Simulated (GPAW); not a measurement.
AgRh:

```xyz
2
Lattice="2.7776 0.0000 0.0000 -1.3888 2.4055 0.0000 0.0000 0.0000 4.8086" Properties=species:S:1:pos:R:3 pbc="T T T"
Ag    0.0000    0.0000    2.4043
Rh    1.3888    0.8018    0.0000
```

The cell comes from a database or a generator and needn't be the stable form of this composition.

| Item | Value |
| --- | --- |
| Program | GPAW 26.7.0 |
| Task | relaxation of cell and atoms |
| Functional | PBEsol |
| Potentials or basis | PAW data sets generated in the run's folder for this functional |
| Cutoff | 600 eV |
| Basis | pw |
| k mesh | 8 × 8 × 4 |
| Occupations | fermi-dirac, width 0.05 eV |
| Spin | no spin polarisation |

At the start: pressure -9.6 GPa; volume 16.06 Å³/atom.

Question: How do energy, volume and symmetry change on relaxing?

Answer: Over 7 steps the energy falls by 32.0 meV/atom and the volume is 15.11 Å³/atom (-6.0 %); space group P-6m2 (No. 187, to 0.05 Å).

Step by step:
```tsv
step	energy change (eV)	largest force (eV/Å)	pressure (GPa)	volume (Å³)
1	0.0000	0.0000	-9.62	32.13
2	-0.0341	0.0000	-6.73	31.47
3	-0.0623	0.0000	0.93	30.07
4	-0.0629	0.0000	0.03	30.21
5	-0.0633	0.0000	-0.20	30.25
6	-0.0639	0.0000	-0.29	30.25
7	-0.0640	0.0000	-0.10	30.21
```

Final structure:
```yaml
crystal:
  lattice:
    - [2.73418, 0.00000, 0.00000]
    - [-1.36709, 2.36787, 0.00000]
    - [0.00000, 0.00000, 4.66668]
  atoms:
    - { symbol: Ag, position: [0.00000, 0.00000, 0.50000] }
    - { symbol: Rh, position: [0.66667, 0.33333, 0.00000] }
```

Caveat: the real-space grid changes only in steps as the cell moves.

Run time: the PBEsol cell relaxation behind this (2 atoms in its input) took 77 s of wall time on one thread of Intel Xeon Platinum 8488C (Sapphire Rapids). The host was shared with other jobs, which can slow a run.
